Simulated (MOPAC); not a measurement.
# C8H18S2 (di-tert-butyl disulfide), step by step

Aim: a geometry optimisation (singlet C8H18S2, PM6), then the harmonic vibrations (singlet C8H18S2, PM6), then the charge distribution (singlet C8H18S2, PM6), then the vertical excitations (singlet C8H18S2, INDO/S(8 orbitals)), then a single-point energy (doublet [C8H18S2]−, PM6), then a structure relaxation (doublet [C8H18S2]−, PM6) of C8H18S2. 

The calculation is run with MOPAC 23.2.5.

6 further runs of the same task are left out: 2 that didn't finish, 4 set aside as unsound or not needed.

**The experiment to reproduce.**

From CRC Handbook of Chemistry and Physics, for the gas at 298.15 K: heat of formation -48 kcal/mol.

The runs below are set against these values where they give the same quantity.

## Step 1: Starting point

C8H18S2: 28 atoms, total charge 0, spin state singlet. SMILES: `CC(C)(C)SSC(C)(C)C`. All atoms were displaced at random from a relaxed shape. The run starts from this shape.

Some bond lengths: C1–C2 1.687 Å, C2–C3 1.505 Å, C2–C4 1.495 Å, C2–S5 1.911 Å, S5–S6 2.071 Å, S6–C7 1.805 Å, C7–C8 1.402 Å, C7–C9 1.572 Å, C7–C10 1.532 Å, C1–H11 1.203 Å, C1–H12 1.115 Å, C1–H13 1.060 Å, C3–H14 1.021 Å, C3–H15 1.078 Å, C3–H16 1.153 Å, C4–H17 1.246 Å. Some angles: C1–C2–C3 110.4°, C1–C2–C4 113.7°, C1–C2–S5 100.9°, C3–C2–C4 116.0°, C3–C2–S5 109.4°, C4–C2–S5 105.0°, C2–S5–S6 103.5°, S5–S6–C7 103.4°, S6–C7–C8 109.2°, S6–C7–C9 106.6°.

## Step 2: A structure relaxation at PM6 (run 1)

Input file c8h18s2.mop:

```
PM6 GNORM=0.01 GRADIENTS SINGLET BFGS CYCLES=300 AUX(PRECISION=6) THREADS=1
PM6 optimise

C     0.000000  0    0.000000  0    0.000000  0   0   0   0
C     1.686627  1    0.000000  0    0.000000  0   1   0   0
C     1.504509  1  110.446080  1    0.000000  0   2   1   0
C     1.495371  1  116.033100  1  131.279080  1   2   3   1
S     1.911282  1  104.983210  1 -120.886940  1   2   4   3
S     2.070775  1  103.535840  1  179.547630  1   5   2   4
C     1.805241  1  103.386020  1 -116.438700  1   6   5   2
C     1.402036  1  109.190000  1  179.937740  1   7   6   5
C     1.571775  1  109.198180  1 -116.187490  1   7   8   6
C     1.532236  1  111.913230  1 -120.352420  1   7   8   9
H     1.202892  1   99.760310  1   48.166500  1   1   2   4
H     1.115488  1  107.547650  1  105.656620  1   1  11   2
H     1.060472  1  110.471760  1 -128.397410  1   1  12  11
H     1.021413  1  111.562380  1  175.389690  1   3   2   4
H     1.078331  1  117.641460  1 -139.122350  1   3  14   2
H     1.152953  1  104.554220  1 -111.751210  1   3  14  15
H     1.246430  1  110.461150  1   49.101520  1   4   2   3
H     1.152252  1  105.656300  1  117.207020  1   4  17   2
H     1.113289  1  102.095800  1 -111.558390  1   4  18  17
H     1.086300  1  108.322110  1   67.258640  1   8   7  10
H     1.093385  1  103.260000  1 -119.931080  1   8  20   7
H     1.017386  1  108.540310  1 -106.484010  1   8  20  21
H     0.958845  1  117.339460  1   54.829960  1   9   7   8
H     1.041001  1  109.266440  1 -140.783240  1   9  23   7
H     1.061497  1  106.051120  1  -96.980360  1   9  23  24
H     0.973227  1  111.232020  1  176.747650  1  10   7   8
H     1.009618  1  109.443010  1  123.663380  1  10  26   7
H     1.070988  1  122.913250  1  119.247070  1  10  26  27
```

Command:

```bash
$ mopac c8h18s2.mop
```

c8h18s2.out:

```text
MOPAC v23.2.5
PM6 CALCULATION RESULTS

 *  PM6        - The PM6 Hamiltonian to be used
 *  SINGLET    - SPIN STATE DEFINED AS A SINGLET
 *  BFGS       - USE THE BFGS GEOMETRY OPTIMIZER
 *  THREADS=1  - MULTI-THREADING NOT USED
 *  CYCLES=    - DO A MAXIMUM OF 300 STEPS
 *  GNORM      - EXIT WHEN GRADIENT NORM DROPS BELOW 0.010
 *  AUX        - OUTPUT AUXILIARY INFORMATION
 *  GRADIENTS  - ALL GRADIENTS TO BE PRINTED
PM6 GNORM=0.01 GRADIENTS SINGLET BFGS CYCLES=300 AUX(PRECISION=6) THREADS=1
 PM6 optimise

  ATOM    CHEMICAL      BOND LENGTH      BOND ANGLE     TWIST ANGLE
 NUMBER    SYMBOL       (ANGSTROMS)      (DEGREES)       (DEGREES)
   (I)                     NA:I           NB:NA:I       NC:NB:NA:I       NA    NB    NC
     1       C          0.00000000       0.0000000       0.0000000        0     0     0
     2       C          1.68662700  *    0.0000000       0.0000000        1     0     0
     3       C          1.50450900  *  110.4460800  *    0.0000000        2     1     0
[... 24 lines of this table left out ...]
    28       H          1.07098800  *  122.9132500  *  119.2470700  *    10    26    27

          CARTESIAN COORDINATES

    NO.       ATOM           X           Y           Z

     1         C          0.0000      0.0000      0.0000
     2         C          1.6866      0.0000      0.0000
     3         C          2.2122      1.4097      0.0000
[... 24 lines of this table left out ...]
    28         H          3.1851      2.5831      2.7757

           Empirical Formula: C8 H18 S2  =    28 atoms

      MOLECULAR POINT GROUP   :   C1

 SINGLET STATE CALCULATION

      RHF CALCULATION, NO. OF DOUBLY OCCUPIED LEVELS = 31

          Geometry optimization using BFGS
 CYCLE:     1 TIME:   0.027 TIME LEFT:  2.00D  GRAD.:    74.318 HEAT: -42.41993
 CYCLE:     2 TIME:   0.016 TIME LEFT:  2.00D  GRAD.:    91.373 HEAT: -43.50719
 CYCLE:     3 TIME:   0.016 TIME LEFT:  2.00D  GRAD.:    40.335 HEAT: -51.46163
 CYCLE:     4 TIME:   0.016 TIME LEFT:  2.00D  GRAD.:    27.314 HEAT: -53.04917
 CYCLE:     5 TIME:   0.016 TIME LEFT:  2.00D  GRAD.:    18.240 HEAT: -54.20032
 CYCLE:     6 TIME:   0.020 TIME LEFT:  2.00D  GRAD.:    10.416 HEAT: -54.58005
 CYCLE:     7 TIME:   0.016 TIME LEFT:  2.00D  GRAD.:     7.702 HEAT: -54.80981
 CYCLE:     8 TIME:   0.012 TIME LEFT:  2.00D  GRAD.:     4.355 HEAT: -54.89933
 CYCLE:     9 TIME:   0.012 TIME LEFT:  2.00D  GRAD.:     3.334 HEAT: -54.93484
 CYCLE:    10 TIME:   0.016 TIME LEFT:  2.00D  GRAD.:     3.563 HEAT: -54.96955
 CYCLE:    11 TIME:   0.012 TIME LEFT:  2.00D  GRAD.:     2.670 HEAT: -54.99275
 CYCLE:    12 TIME:   0.012 TIME LEFT:  2.00D  GRAD.:     3.465 HEAT: -55.00658
 CYCLE:    13 TIME:   0.016 TIME LEFT:  2.00D  GRAD.:     1.532 HEAT: -55.01440
 CYCLE:    14 TIME:   0.012 TIME LEFT:  2.00D  GRAD.:     1.372 HEAT: -55.01910
 CYCLE:    15 TIME:   0.016 TIME LEFT:  2.00D  GRAD.:     0.906 HEAT: -55.02350
 CYCLE:    16 TIME:   0.023 TIME LEFT:  2.00D  GRAD.:     1.176 HEAT: -55.02791
 CYCLE:    17 TIME:   0.012 TIME LEFT:  2.00D  GRAD.:     0.764 HEAT: -55.03032
 CYCLE:    18 TIME:   0.016 TIME LEFT:  2.00D  GRAD.:     0.702 HEAT: -55.03191
 CYCLE:    19 TIME:   0.023 TIME LEFT:  2.00D  GRAD.:     0.745 HEAT: -55.03449
 CYCLE:    20 TIME:   0.016 TIME LEFT:  2.00D  GRAD.:     0.720 HEAT: -55.03582
 CYCLE:    21 TIME:   0.020 TIME LEFT:  2.00D  GRAD.:     0.476 HEAT: -55.03764
 CYCLE:    22 TIME:   0.016 TIME LEFT:  2.00D  GRAD.:     0.214 HEAT: -55.03779
 CYCLE:    23 TIME:   0.012 TIME LEFT:  2.00D  GRAD.:     0.425 HEAT: -55.03807
 CYCLE:    24 TIME:   0.027 TIME LEFT:  2.00D  GRAD.:     0.359 HEAT: -55.03808
 CYCLE:    25 TIME:   0.012 TIME LEFT:  2.00D  GRAD.:     0.397 HEAT: -55.03814
 CYCLE:    26 TIME:   0.020 TIME LEFT:  2.00D  GRAD.:     0.399 HEAT: -55.03814
 CYCLE:    27 TIME:   0.016 TIME LEFT:  2.00D  GRAD.:     0.419 HEAT: -55.03814
 CYCLE:    28 TIME:   0.023 TIME LEFT:  2.00D  GRAD.:     0.389 HEAT: -55.03814
 CYCLE:    29 TIME:   0.012 TIME LEFT:  2.00D  GRAD.:     0.391 HEAT: -55.03814
 CYCLE:    30 TIME:   0.012 TIME LEFT:  2.00D  GRAD.:     0.390 HEAT: -55.03814
 CYCLE:    31 TIME:   0.012 TIME LEFT:  2.00D  GRAD.:     0.388 HEAT: -55.03815
 CYCLE:    32 TIME:   0.012 TIME LEFT:  2.00D  GRAD.:     0.386 HEAT: -55.03815
 CYCLE:    33 TIME:   0.012 TIME LEFT:  2.00D  GRAD.:     0.381 HEAT: -55.03816
 CYCLE:    34 TIME:   0.016 TIME LEFT:  2.00D  GRAD.:     0.376 HEAT: -55.03817
 CYCLE:    35 TIME:   0.012 TIME LEFT:  2.00D  GRAD.:     0.366 HEAT: -55.03819
 CYCLE:    36 TIME:   0.012 TIME LEFT:  2.00D  GRAD.:     0.369 HEAT: -55.03821
 CYCLE:    37 TIME:   0.023 TIME LEFT:  2.00D  GRAD.:     0.399 HEAT: -55.03833
 CYCLE:    38 TIME:   0.012 TIME LEFT:  2.00D  GRAD.:     0.393 HEAT: -55.03834
[... 64 lines left out ...]
 HEAT OF FORMATION IS ESSENTIALLY STATIONARY
[... 10 lines left out ...]
          FINAL HEAT OF FORMATION =        -55.03943 KCAL/MOL =    -230.28498 KJ/MOL
[... 8 lines left out ...]
          MOLECULAR WEIGHT        =        178.3502         POINT GROUP:  C2
[... 24 lines left out ...]
       FINAL  POINT  AND  DERIVATIVES
[... 36 lines left out ...]
     35         14  H    ANGLE         111.989539     -0.016732  KCAL/RADIAN
     36         14  H    DIHEDRAL      181.998247     -0.003480  KCAL/RADIAN
     37         15  H    BOND            1.097031      0.000007  KCAL/ANGSTROM
     38         15  H    ANGLE         107.500260     -0.010445  KCAL/RADIAN
     39         15  H    DIHEDRAL     -123.791885      0.012760  KCAL/RADIAN
     40         16  H    BOND            1.097885     -0.002482  KCAL/ANGSTROM
     41         16  H    ANGLE         106.696560     -0.003593  KCAL/RADIAN
     42         16  H    DIHEDRAL     -114.475291      0.006033  KCAL/RADIAN
     43         17  H    BOND            1.097957      0.003330  KCAL/ANGSTROM
     44         17  H    ANGLE         112.511323     -0.005656  KCAL/RADIAN
     45         17  H    DIHEDRAL       55.588206     -0.006617  KCAL/RADIAN
     46         18  H    BOND            1.097840     -0.017326  KCAL/ANGSTROM
     47         18  H    ANGLE         106.873418     -0.025513  KCAL/RADIAN
     48         18  H    DIHEDRAL      121.701495      0.003673  KCAL/RADIAN
     49         19  H    BOND            1.098844      0.014839  KCAL/ANGSTROM
     50         19  H    ANGLE         106.696713     -0.013074  KCAL/RADIAN
     51         19  H    DIHEDRAL     -114.553601     -0.002516  KCAL/RADIAN
     52         20  H    BOND            1.097947     -0.002657  KCAL/ANGSTROM
     53         20  H    ANGLE         112.524519      0.002384  KCAL/RADIAN
     54         20  H    DIHEDRAL       55.840243     -0.004804  KCAL/RADIAN
     55         21  H    BOND            1.098818     -0.009338  KCAL/ANGSTROM
     56         21  H    ANGLE         107.294738      0.002585  KCAL/RADIAN
     57         21  H    DIHEDRAL     -124.131103     -0.006541  KCAL/RADIAN
     58         22  H    BOND            1.097918     -0.000884  KCAL/ANGSTROM
     59         22  H    ANGLE         106.891399      0.011924  KCAL/RADIAN
     60         22  H    DIHEDRAL     -114.167192     -0.001764  KCAL/RADIAN
     61         23  H    BOND            1.098322     -0.000366  KCAL/ANGSTROM
     62         23  H    ANGLE         112.229976      0.008605  KCAL/RADIAN
     63         23  H    DIHEDRAL       57.151604     -0.021008  KCAL/RADIAN
     64         24  H    BOND            1.098943      0.006145  KCAL/ANGSTROM
     65         24  H    ANGLE         106.765384     -0.006171  KCAL/RADIAN
     66         24  H    DIHEDRAL     -123.387522     -0.004573  KCAL/RADIAN
     67         25  H    BOND            1.097101     -0.011966  KCAL/ANGSTROM
     68         25  H    ANGLE         107.092138      0.029066  KCAL/RADIAN
     69         25  H    DIHEDRAL     -114.184222     -0.004246  KCAL/RADIAN
     70         26  H    BOND            1.098578      0.005019  KCAL/ANGSTROM
     71         26  H    ANGLE         112.000702      0.007038  KCAL/RADIAN
     72         26  H    DIHEDRAL      182.402267      0.044321  KCAL/RADIAN
     73         27  H    BOND            1.097928     -0.005475  KCAL/ANGSTROM
     74         27  H    ANGLE         106.696242     -0.009126  KCAL/RADIAN
     75         27  H    DIHEDRAL      121.742740     -0.021393  KCAL/RADIAN
     76         28  H    BOND            1.097014      0.006374  KCAL/ANGSTROM
     77         28  H    ANGLE         107.496824      0.013190  KCAL/RADIAN
     78         28  H    DIHEDRAL      114.478528     -0.014623  KCAL/RADIAN

  ATOM    CHEMICAL      BOND LENGTH      BOND ANGLE     TWIST ANGLE
 NUMBER    SYMBOL       (ANGSTROMS)      (DEGREES)       (DEGREES)
   (I)                     NA:I           NB:NA:I       NC:NB:NA:I       NA    NB    NC
     1       C          0.00000000       0.0000000       0.0000000        0     0     0
     2       C          1.51961823  *    0.0000000       0.0000000        1     0     0
     3       C          1.51878894  *  112.1583915  *    0.0000000        2     1     0
[... 24 lines of this table left out ...]
    28       H          1.09701362  *  107.4968242  *  114.4785284  *    10    26    27

                             CARTESIAN COORDINATES

   1    C        0.000000000     0.000000000     0.000000000
   2    C        1.519618227     0.000000000     0.000000000
   3    C        2.092457291     1.406618369     0.000000000
[... 24 lines of this table left out ...]
  28    H        2.664880983     2.657060448     2.862503581

           Empirical Formula: C8 H18 S2  =    28 atoms

      MOLECULAR POINT GROUP   :   C2

                  EIGENVALUES
 -31.39075 -29.46144 -27.49458 -24.74735 -24.61147 -24.39454 -24.20600 -23.91833
 -19.01286 -18.33505 -15.82228 -15.30496 -15.15808 -15.15327 -15.02928 -14.98556
 -13.68637 -13.48406 -13.47582 -13.30659 -12.89715 -12.78487 -12.22066 -12.18967
[... 5 lines of this table left out ...]
   6.74538   6.88077   6.91746   6.95912

              NET ATOMIC CHARGES AND DIPOLE CONTRIBUTIONS

  ATOM NO.   TYPE          CHARGE      No. of ELECS.   s-Pop       p-Pop       d-Pop
    1          C          -0.538100        4.5381     1.09305     3.44505
    2          C           0.291554        3.7084     1.08760     2.62084
    3          C          -0.538119        4.5381     1.09324     3.44488
[... 24 lines of this table left out ...]
   28          H           0.166372        0.8336     0.83363
 DIPOLE           X         Y         Z       TOTAL
 POINT-CHG.     0.969     1.980    -0.709     2.316
 HYBRID         0.087     0.182    -0.066     0.212
 SUM            1.057     2.162    -0.775     2.528

          ATOMIC ORBITAL ELECTRON POPULATIONS

     Atom    s        px        py        pz      x^2-y^2     xz        z^2       yz        xy
    1  C   1.09305   1.05619   1.19941   1.18945
    2  C   1.08760   0.90205   0.88431   0.83449
    3  C   1.09324   1.17270   1.08155   1.19063
[... 6 lines of this table left out ...]
   10  C   1.09325   1.16760   1.12534   1.15189
   11  H   0.82699
   12  H   0.84037
   13  H   0.82468
   14  H   0.82683
   15  H   0.83367
   16  H   0.83859
   17  H   0.83051
   18  H   0.83506
   19  H   0.82743
   20  H   0.83051
   21  H   0.82735
   22  H   0.83503
   23  H   0.82695
   24  H   0.82443
   25  H   0.84034
   26  H   0.82712
   27  H   0.83863
   28  H   0.83363

 *                    *
 * JOB ENDED NORMALLY *
 *                    *

 TOTAL JOB TIME:             1.85 SECONDS

 == MOPAC DONE ==
```

It took 2.2 s on 1 thread of Arm Neoverse N1, shared host.

The path in brief:

```tsv
step	energy from the first frame kept (eV)
0	0.0000
5	-0.5273
10	-0.5452
15	-0.5467
20	-0.5472
25	-0.5472
30	-0.5472
35	-0.5472
40	-0.5472
45	-0.5472
50	-0.5472
55	-0.5472
60	-0.5472
65	-0.5472
70	-0.5472
75	-0.5472
80	-0.5472
85	-0.5472
90	-0.5472
95	-0.5472
100	-0.5472
```

After the run. Some bond lengths: C1–C2 1.520 Å, C2–C3 1.519 Å, C2–C4 1.526 Å, C2–S5 1.859 Å, S5–S6 2.052 Å, S6–C7 1.860 Å, C7–C8 1.526 Å, C7–C9 1.520 Å, C7–C10 1.519 Å, C1–H11 1.098 Å, C1–H12 1.097 Å, C1–H13 1.099 Å, C3–H14 1.099 Å, C3–H15 1.097 Å, C3–H16 1.098 Å, C4–H17 1.098 Å. Some angles: C1–C2–C3 112.2°, C1–C2–C4 112.2°, C1–C2–S5 108.3°, C3–C2–C4 112.1°, C3–C2–S5 109.9°, C4–C2–S5 101.6°, C2–S5–S6 108.2°, S5–S6–C7 108.1°, S6–C7–C8 101.6°, S6–C7–C9 108.4°.

## Step 3: Vibrational wavenumbers at PM6 (run 2)

Input file run.mop:

```
PM6 THERMO(300,900,200) FORCE THREADS=1 AUX(PRECISION=6)
C8H18S2 charge 0
CC(C)(C)SSC(C)(C)C
C      0.000000 +1     0.000000 +1     0.000000 +1
C      1.519618 +1     0.000000 +1     0.000000 +1
C      2.092457 +1     1.406618 +1     0.000000 +1
C      2.095512 +1    -0.854519 +1    -1.125495 +1
S      2.104487 +1    -0.921784 +1     1.505035 +1
S      1.367498 +1     0.031433 +1     3.165991 +1
C      2.792575 +1     0.830311 +1     4.054177 +1
C      2.100428 +1     1.409247 +1     5.284692 +1
C      3.797713 +1    -0.250303 +1     4.416417 +1
C      3.404257 +1     1.911563 +1     3.180302 +1
H     -0.415453 +1    -1.013731 +1     0.078349 +1
H     -0.398693 +1     0.441408 +1    -0.921770 +1
H     -0.416044 +1     0.578255 +1     0.836730 +1
H      1.703150 +1     2.009336 +1     0.831965 +1
H      3.186983 +1     1.410105 +1     0.074017 +1
H      1.831861 +1     1.938978 +1    -0.924140 +1
H      3.192309 +1    -0.898539 +1    -1.100813 +1
H      1.814954 +1    -0.446140 +1    -2.105172 +1
H      1.726108 +1    -1.889022 +1    -1.097156 +1
H      1.334410 +1     2.152039 +1     5.025916 +1
H      1.612614 +1     0.635419 +1     5.893485 +1
H      2.826056 +1     1.913139 +1     5.936599 +1
H      3.338779 +1    -1.071488 +1     4.983291 +1
H      4.263619 +1    -0.699735 +1     3.528375 +1
H      4.610818 +1     0.152306 +1     5.033179 +1
H      3.865184 +1     1.496207 +1     2.273715 +1
H      4.194928 +1     2.452422 +1     3.716731 +1
H      2.664881 +1     2.657060 +1     2.862504 +1
```

Command:

```bash
$ mopac run.mop
```

run.out (excerpt; [...] marks lines left out):

```text
MOPAC v23.2.5
PM6 CALCULATION RESULTS
[...]
           Empirical Formula: C8 H18 S2  =    28 atoms
      MOLECULAR POINT GROUP   :   C2
[...]
 DIPOLE           X         Y         Z       TOTAL
 POINT-CHG.     0.969     1.980    -0.709     2.316
 HYBRID         0.087     0.182    -0.066     0.212
 SUM            1.057     2.162    -0.775     2.528
          GRADIENT NORM =   0.21664
[...]
          ZERO POINT ENERGY     139.976 KCAL/MOL
[...]
 FREQUENCY            23.44         C  7 -- C 10          +6.4% (999.0%)      0.1%
[...]
 FREQUENCY            33.96         C  1 -- C  2          +6.1% (968.4%)      0.0%
[...]
 FREQUENCY          2786.50         C  4 -- H 17          +8.5% ( 28.1%)     95.7%
[...]
 FREQUENCY          2786.88         C  1 -- H 11          +8.1% ( 27.5%)     95.7%
[...]
 FREQUENCY          2790.01         C  9 -- H 25          +9.2% ( 29.3%)     95.3%
[...]
 FREQUENCY          2790.66         C  1 -- H 12          +9.4% ( 29.5%)     95.6%
[...]
 * JOB ENDED NORMALLY *
[...]
```

It took 1.9 s on 1 thread of Arm Neoverse N1, shared host.

## Step 4: The charge distribution at PM6 (run 3)

Input file calc.mop:

```
PM6 CHARGE=0 MULLIK PL 1SCF DISP THREADS=1 AUX(PRECISION=6)
job C8H18S2

C      0.000000 1     0.000000 1     0.000000 1
C      1.519618 1     0.000000 1     0.000000 1
C      2.092457 1     1.406618 1     0.000000 1
C      2.095512 1    -0.854519 1    -1.125495 1
S      2.104487 1    -0.921784 1     1.505035 1
S      1.367498 1     0.031433 1     3.165991 1
C      2.792575 1     0.830311 1     4.054177 1
C      2.100428 1     1.409247 1     5.284692 1
C      3.797713 1    -0.250303 1     4.416417 1
C      3.404257 1     1.911563 1     3.180302 1
H     -0.415453 1    -1.013731 1     0.078349 1
H     -0.398693 1     0.441408 1    -0.921770 1
H     -0.416044 1     0.578255 1     0.836730 1
H      1.703150 1     2.009336 1     0.831965 1
H      3.186983 1     1.410105 1     0.074017 1
H      1.831861 1     1.938978 1    -0.924140 1
H      3.192309 1    -0.898539 1    -1.100813 1
H      1.814954 1    -0.446140 1    -2.105172 1
H      1.726108 1    -1.889022 1    -1.097156 1
H      1.334410 1     2.152039 1     5.025916 1
H      1.612614 1     0.635419 1     5.893485 1
H      2.826056 1     1.913139 1     5.936599 1
H      3.338779 1    -1.071488 1     4.983291 1
H      4.263619 1    -0.699735 1     3.528375 1
H      4.610818 1     0.152306 1     5.033179 1
H      3.865184 1     1.496207 1     2.273715 1
H      4.194928 1     2.452422 1     3.716731 1
H      2.664881 1     2.657060 1     2.862504 1
```

Command:

```bash
$ mopac calc.mop
```

calc.out (excerpt; [...] marks lines left out):

```text
MOPAC v23.2.5
PM6 CALCULATION RESULTS
[...]
           Empirical Formula: C8 H18 S2  =    28 atoms
      MOLECULAR POINT GROUP   :   C2
[...]
     SCF FIELD WAS ACHIEVED
[...]
                              SUM =        -55.03943 KCAL/MOL = FINAL HEAT OF FORMATION
          TOTAL ENERGY            =      -1575.64176 EV
          ELECTRONIC ENERGY       =      -9502.92578 EV
          CORE-CORE REPULSION     =       7927.28401 EV
          COSMO AREA              =        215.79 SQUARE ANGSTROMS
          COSMO VOLUME            =        243.36 CUBIC ANGSTROMS
          IONIZATION POTENTIAL    =          8.472077 EV
          HOMO LUMO ENERGIES (EV) =         -8.472 -0.667
          NO. OF FILLED LEVELS    =         31
          MOLECULAR WEIGHT        =        178.3502         POINT GROUP:  C2
[...]
 DIPOLE           X         Y         Z       TOTAL
 POINT-CHG.     0.969     1.980    -0.709     2.316
 HYBRID         0.087     0.182    -0.066     0.212
 SUM            1.057     2.162    -0.775     2.528
[...]
 * JOB ENDED NORMALLY *
[...]
```

Wall time 0.06 s (1 thread of Arm Neoverse N1, shared host).

[end of part 1 of 3]
